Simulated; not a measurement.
# C2H6BNSe: single points with varied inputs

How do the results and run time of C2H6BNSe respond when the settings are drawn wide?

Method: the settings change from run to run; program: unnamed code, Gaussian basis.

### Step 1. The molecule

An earlier PBE0-D4 in a triple-zeta def2 set relaxation fixed the geometry.

SMILES `CBC(N)=[Se]`, 11 atoms, charge 0, spin multiplicity 1.

Atoms are counted from 1 here; the program's logs count them from 0.

Bond lengths: C1–B2 1.576 Å, C1–H6 1.093 Å, C1–H7 1.098 Å, C1–H8 1.092 Å, B2–C3 1.534 Å, B2–H9 1.200 Å, C3–N4 1.308 Å, C3–Se5 1.808 Å, N4–H10 1.007 Å, N4–H11 1.010 Å. Angles: B2–C1–H6 111.4°, B2–C1–H7 108.8°, B2–C1–H8 113.8°, H6–C1–H7 106.2°, H6–C1–H8 108.5°, H7–C1–H8 107.8°, C1–B2–C3 122.1°, C1–B2–H9 120.9°, C3–B2–H9 116.0°, B2–C3–N4 140.4°, B2–C3–Se5 89.4°, N4–C3–Se5 130.1°, C3–N4–H10 120.7°, C3–N4–H11 121.1°, H10–N4–H11 118.2°.

### Step 2. wB97M-V/def2-TZVPP

Options: charge +1, multiplicity 2, relativity set to scalar, the search for lower states set to off.

in.yaml reads:

```yaml
crystal:
  periodic: [false, false, false]
  atoms:
    - {symbol: C, position_ang: [-1.284540, 0.754372, 0.805116]}
    - {symbol: B, position_ang: [0.168216, 0.774374, 0.195619]}
    - {symbol: C, position_ang: [0.696173, -0.362484, -0.688600]}
    - {symbol: N, position_ang: [1.215841, -1.558966, -0.589233]}
    - {symbol: Se, position_ang: [0.289695, 0.613394, -2.154892]}
    - {symbol: H, position_ang: [-1.734059, 1.750198, 0.797302]}
    - {symbol: H, position_ang: [-1.220921, 0.455447, 1.860000]}
    - {symbol: H, position_ang: [-1.964742, 0.063772, 0.302226]}
    - {symbol: H, position_ang: [0.982916, 1.571802, 0.570035]}
    - {symbol: H, position_ang: [1.384141, -1.973289, 0.313522]}
    - {symbol: H, position_ang: [1.467278, -2.088630, -1.411096]}
basis:
  gaussian: {orbitals: def2-TZVPP}
total_charge: 1
magnetization: {spin_polarized: true, initial_magnetization: 1}
hamiltonian: {xc: {name: wB97M-V}, pseudopotentials: {relativity: scalar}}
scf: {lower_state_search: off}
```

Command:

```sh
dft run in.yaml --threads 4 --pin off --events-out ev --progress --plain --max-ram 10444MiB
```

Standard output (excerpt; [...] marks lines left out):

```text
Functional definition: wB97M-V
  name "wB97M-V"
  cite "Mardirossian & Head-Gordon, J. Chem. Phys. 144, 214110 (2016) doi:10.1063/1.4952647"
  cite "Becke, J. Chem. Phys. 107, 8554 (1997) doi:10.1063/1.475007"
  cite "Vydrov & Van Voorhis, J. Chem. Phys. 133, 244103 (2010) doi:10.1063/1.3521275"
  # Of w^i u^j: cxij and so on, Table III.
[...]
  gx(w, u) = 1 - cx + cx01*u + cx10*w
  gss(w, u) = css00 + css04*u^4 + css10*w + css20*w^2 + css43*w^4*u^3
  gos(w, u) = cos00 + cos10*w + (cos20 + cos21*u)*w^2 + (cos60 + cos61*u)*w^6
[...]
      + integral(e_c_pw_mod_opposite_spin*gos(b97_w_opposite, b97_u_opposite)) + vv10(b, c)
[...]
1433 factors; their error is unknown
339 factors; integrals over basis functions are off by at most 9.8e-6 eV
[...]
mean field -70275.08157171 eV, -2582.5616135992 hartree, gradient 2.7e-6 eV, S^2 0.754679; 0 other end points of the search recorded, 0 dependent functions left out
reference -70275.08162147 eV, -2582.5616154278 hartree; 32, 31 occupied and 224, 225 virtual orbitals, 1433 factors
Total energy: -70275.08162147 eV, -2582.5616154278 hartree
Relativity: scalar
Checks for a lower state left out: stability, starts, cluster_reference, orbital_swaps, neighbouring_geometries, increment
```

It took 17 s on 4 threads of Arm Neoverse V2, shared host; peak memory 1.1 GiB.

⟨S²⟩ 0.755.

### Step 3. B3LYP5/def2-mTZVPP

Changes to in.yaml since step 2:

```diff
@@ -15,6 +15,4 @@
 basis:
-  gaussian: {orbitals: def2-TZVPP}
-total_charge: 1
-magnetization: {spin_polarized: true, initial_magnetization: 1}
-hamiltonian: {xc: {name: wB97M-V}, pseudopotentials: {relativity: scalar}}
-scf: {lower_state_search: off}
+  gaussian: {orbitals: def2-mTZVPP}
+hamiltonian: {xc: {name: B3LYP5}}
+output: {forces: true}
```

Same command.

Standard output (excerpt; [...] marks lines left out):

```text
Functional definition: B3LYP5
  name "B3LYP5"
  cite "Stephens, Devlin, Chabalowski & Frisch, J. Phys. Chem. 98, 11623 (1994) doi:10.1021/j100096a001"
  cite "Becke, Phys. Rev. A 38, 3098 (1988) doi:10.1103/PhysRevA.38.3098"
  cite "Lee, Yang & Parr, Phys. Rev. B 37, 785 (1988) doi:10.1103/PhysRevB.37.785"
  cite "Vosko, Wilk & Nusair, Can. J. Phys. 58, 1200 (1980) doi:10.1139/p80-159"
[...]
1354 factors; integrals over basis functions are off by at most 1.3e-3 eV
[...]
mean field -69683.74523459 eV, -2560.8304040322 hartree, gradient 1.8e-5 eV, S^2 0.000000; 0 other end points of the search recorded, 0 dependent functions left out
[...]
reference -69683.74548668 eV, -2560.8304132963 hartree; 32, 32 occupied and 115, 115 virtual orbitals, 1354 factors
Total energy: -69683.74548668 eV, -2560.8304132963 hartree
[...]
Atom 1 at     0.168216     0.774374     0.195619 Å, force     0.175520     0.045329     0.303736 eV/Å
Atom 2 at     0.696173    -0.362484    -0.688600 Å, force    -0.096520     0.222033     0.202377 eV/Å
Atom 3 at     1.215841    -1.558966    -0.589233 Å, force     0.093198    -0.222241     0.039880 eV/Å
Atom 4 at     0.289695     0.613394    -2.154892 Å, force    -0.041041     0.160529    -0.658168 eV/Å
Atom 5 at    -1.734059     1.750198     0.797302 Å, force    -0.032491     0.022182     0.008555 eV/Å
Atom 6 at    -1.220921     0.455447     1.860000 Å, force    -0.021433    -0.006546     0.037464 eV/Å
Atom 7 at    -1.964742     0.063772     0.302226 Å, force    -0.033040    -0.004705     0.007892 eV/Å
Atom 8 at     0.982916     1.571802     0.570035 Å, force    -0.085880    -0.052114    -0.005709 eV/Å
Atom 9 at     1.384141    -1.973289     0.313522 Å, force     0.037018    -0.083255     0.095070 eV/Å
Atom 10 at     1.467278    -2.088630    -1.411096 Å, force     0.042454    -0.090351    -0.075861 eV/Å
Dipole moment:     0.286189    -0.797955     0.259141 e Å
```

Wall time 2.2 s (4 threads of Arm Neoverse V2, shared host).

Largest force 0.679 eV/Å, dipole 4.26 D.

### Step 4. BHLYP/cc-pVTZ

Options: coordinates scaled by 1.05, D3(BJ) dispersion.

in.yaml reads:

```yaml
crystal:
  periodic: [false, false, false]
  atoms:
    - {symbol: C, position_ang: [-1.348767, 0.792090, 0.845372]}
    - {symbol: B, position_ang: [0.176627, 0.813093, 0.205400]}
    - {symbol: C, position_ang: [0.730982, -0.380608, -0.723030]}
    - {symbol: N, position_ang: [1.276633, -1.636915, -0.618694]}
    - {symbol: Se, position_ang: [0.304180, 0.644064, -2.262636]}
    - {symbol: H, position_ang: [-1.820762, 1.837708, 0.837168]}
    - {symbol: H, position_ang: [-1.281967, 0.478220, 1.953000]}
    - {symbol: H, position_ang: [-2.062979, 0.066960, 0.317337]}
    - {symbol: H, position_ang: [1.032062, 1.650392, 0.598537]}
    - {symbol: H, position_ang: [1.453348, -2.071953, 0.329198]}
    - {symbol: H, position_ang: [1.540642, -2.193061, -1.481651]}
basis:
  gaussian: {orbitals: cc-pVTZ}
hamiltonian: {xc: {name: BHLYP}, dispersion: d3bj}
output: {forces: true}
```

The command is unchanged.

Standard output (excerpt; [...] marks lines left out):

```text
Functional definition: BHLYP
  name "BHLYP"
  cite "Becke, J. Chem. Phys. 98, 1372 (1993) doi:10.1063/1.464304"
  cite "Becke, Phys. Rev. A 38, 3098 (1988) doi:10.1103/PhysRevA.38.3098"
  cite "Lee, Yang & Parr, Phys. Rev. B 37, 785 (1988) doi:10.1103/PhysRevB.37.785"
[...]
1649 factors; their error is unknown
[...]
mean field -69686.75002069 eV, -2560.9408278846 hartree, gradient 6.4e-5 eV, S^2 0.000000; 0 other end points of the search recorded, 0 dependent functions left out
[...]
reference -69686.75020728 eV, -2560.9408347418 hartree; 32, 32 occupied and 215, 215 virtual orbitals, 1649 factors
Total energy: -69687.09097026 eV, -2560.9533575503 hartree
Atom 0 at    -1.348767     0.792090     0.845372 Å, force    -0.182343     0.003072     0.121641 eV/Å
Atom 1 at     0.176627     0.813093     0.205400 Å, force     0.077124    -0.405948     0.333238 eV/Å
Atom 2 at     0.730982    -0.380608    -0.723030 Å, force     0.284163    -0.828348    -0.398618 eV/Å
Atom 3 at     1.276633    -1.636915    -0.618694 Å, force    -0.494581     1.186753    -0.093786 eV/Å
Atom 4 at     0.304180     0.644064    -2.262636 Å, force     0.523364    -1.287819     1.769783 eV/Å
Atom 5 at    -1.820762     1.837708     0.837168 Å, force     0.804165    -1.721302    -0.023727 eV/Å
Atom 6 at    -1.281967     0.478220     1.953000 Å, force    -0.072624     0.488271    -1.782995 eV/Å
Atom 7 at    -2.062979     0.066960     0.317337 Å, force     1.206799     1.209578     0.857047 eV/Å
Atom 8 at     1.032062     1.650392     0.598537 Å, force    -1.078642    -1.057307    -0.555435 eV/Å
Atom 9 at     1.453348    -2.071953     0.329198 Å, force    -0.431294     1.053977    -2.149559 eV/Å
Atom 10 at     1.540642    -2.193061    -1.481651 Å, force    -0.636132     1.359073     1.922411 eV/Å
Dipole moment:     0.296431    -0.807391     0.354132 e Å
```

Run time: 4.2 s. Hardware: 4 threads of Arm Neoverse V2, shared host; peak memory 0.79 GiB.

Largest force 2.439 eV/Å, dipole 4.47 D.

### Step 5. BCCD(T)/6-31G*

Options: charge -1, multiplicity 2.

in.yaml reads:

```yaml
crystal:
  periodic: [false, false, false]
  atoms:
    - {symbol: C, position_ang: [-1.284540, 0.754372, 0.805116]}
    - {symbol: B, position_ang: [0.168216, 0.774374, 0.195619]}
    - {symbol: C, position_ang: [0.696173, -0.362484, -0.688600]}
    - {symbol: N, position_ang: [1.215841, -1.558966, -0.589233]}
    - {symbol: Se, position_ang: [0.289695, 0.613394, -2.154892]}
    - {symbol: H, position_ang: [-1.734059, 1.750198, 0.797302]}
    - {symbol: H, position_ang: [-1.220921, 0.455447, 1.860000]}
    - {symbol: H, position_ang: [-1.964742, 0.063772, 0.302226]}
    - {symbol: H, position_ang: [0.982916, 1.571802, 0.570035]}
    - {symbol: H, position_ang: [1.384141, -1.973289, 0.313522]}
    - {symbol: H, position_ang: [1.467278, -2.088630, -1.411096]}
basis:
  gaussian: {orbitals: "6-31G*"}
total_charge: -1
magnetization: {spin_polarized: true, initial_magnetization: 1}
hamiltonian: {xc: {name: HF}}
correlation: {method: bccd_t}
```

The command is unchanged.

Standard output (excerpt; [...] marks lines left out):

```text
Functional definition: HF
  name "HF"
  cite "Fock, Z. Phys. 61, 126 (1930) doi:10.1007/BF01340294"
  parent pbe
[...]
1088 factors; integrals over basis functions are off by at most 7.5e-4 eV
[...]
mean field -69602.57174908 eV, -2557.8473334609 hartree, gradient 2.0e-6 eV, S^2 0.765739; 3 other end points of the search recorded, 0 dependent functions left out
determinant -69602.57174908 eV, -2557.8473334609 hartree, with singles and doubles -69624.24877170 eV, -2558.6439493491 hartree
determinant -69600.83236994 eV, -2557.7834124565 hartree, with singles and doubles -69622.85793265 eV, -2558.5928369567 hartree
determinant -69599.37134153 eV, -2557.7297206531 hartree, with singles and doubles -69621.69961881 eV, -2558.5502697084 hartree
13 core orbitals not correlated: weight in the atoms' cores, before any rotation towards them, 1.000 or more for the frozen orbitals, at most 0.000 for the correlated occupied ones
reference -69602.57174908 eV, -2557.8473334609 hartree; 20, 19 occupied and 74, 75 virtual orbitals, 1088 factors
second order -20.68857409 eV of doubles, -0.00000000 eV of singles
cycle   1  -21.63916694 eV  change    3.8e-2 eV  update   1.5e-2
[...]
cycle  10  -21.63348315 eV  change    3.0e-5 eV  update   3.1e-5
perturbative correction -0.66644734 eV, -0.0244914881 hartree
Total energy: -69624.87167957 eV, -2558.6668407911 hartree
```

It took 47 s on 4 threads of Arm Neoverse V2, shared host; peak memory 1.6 GiB.

⟨S²⟩ 0.766.

### Step 6. r2SCAN0/def2-SVP

Set apart from the defaults: multiplicity 3, density fitting with cc-pVTZ-jkfit, D4 dispersion, high accuracy, the search for lower states set to off.

Changes to in.yaml since step 5:

```diff
@@ -15,6 +15,7 @@
 basis:
-  gaussian: {orbitals: "6-31G*"}
-total_charge: -1
-magnetization: {spin_polarized: true, initial_magnetization: 1}
-hamiltonian: {xc: {name: HF}}
-correlation: {method: bccd_t}
+  gaussian: {orbitals: def2-SVP, fitting: {mean_field: cc-pVTZ-jkfit}}
+magnetization: {spin_polarized: true, initial_magnetization: 2}
+hamiltonian: {xc: {name: r2SCAN0}, dispersion: d4}
+accuracy: high
+scf: {lower_state_search: off}
+output: {forces: true}
```

The command is unchanged.

Standard output (excerpt; [...] marks lines left out):

```text
Functional definition: r2SCAN0
  name "r2SCAN0"
  cite "Bursch, Neugebauer, Ehlert & Grimme, J. Chem. Phys. 156, 134105 (2022) doi:10.1063/5.0086040"
  cite "Furness, Kaplan, Ning, Perdew & Sun, J. Phys. Chem. Lett. 11, 8208 (2020) doi:10.1021/acs.jpclett.0c02405"
  cite "Furness, Kaplan, Ning, Perdew & Sun, J. Phys. Chem. Lett. 11, 9248 (2020) doi:10.1021/acs.jpclett.0c03077"
  parent r2scan
[...]
703 factors; integrals over basis functions are off by at most 1.5e-1 eV
[...]
mean field -69670.03594290 eV, -2560.3265968550 hartree, gradient 6.5e-8 eV, S^2 2.012097; 0 other end points of the search recorded, 0 dependent functions left out
[...]
reference -69670.03594452 eV, -2560.3265969147 hartree; 33, 31 occupied and 85, 87 virtual orbitals, 703 factors
Total energy: -69670.10810098 eV, -2560.3292486157 hartree
[...]
Atom 2 at     0.696173    -0.362484    -0.688600 Å, force    -1.023128     2.261195     2.561037 eV/Å
Atom 3 at     1.215841    -1.558966    -0.589233 Å, force     1.409124    -3.293821    -0.443556 eV/Å
Atom 4 at     0.289695     0.613394    -2.154892 Å, force    -0.445545     1.199687    -2.269869 eV/Å
Atom 5 at    -1.734059     1.750198     0.797302 Å, force    -0.153491     0.151866     0.100782 eV/Å
Atom 6 at    -1.220921     0.455447     1.860000 Å, force     0.107976    -0.042839     0.063448 eV/Å
Atom 7 at    -1.964742     0.063772     0.302226 Å, force    -0.067360    -0.117444    -0.030621 eV/Å
Atom 8 at     0.982916     1.571802     0.570035 Å, force     0.108599     0.632695     0.016774 eV/Å
Atom 9 at     1.384141    -1.973289     0.313522 Å, force    -0.007058     0.008252    -0.100404 eV/Å
Atom 10 at     1.467278    -2.088630    -1.411096 Å, force     0.052698    -0.078640     0.177134 eV/Å
Dipole moment:     0.179824    -0.572133    -0.055140 e Å
Checks for a lower state left out: stability, starts, cluster_reference, orbital_swaps, neighbouring_geometries, increment
```

Wall time 10 s (4 threads of Arm Neoverse V2, shared host).

Largest force 3.610 eV/Å, dipole 2.89 D, ⟨S²⟩ 2.012.

(Continued in part 2 of 2.)
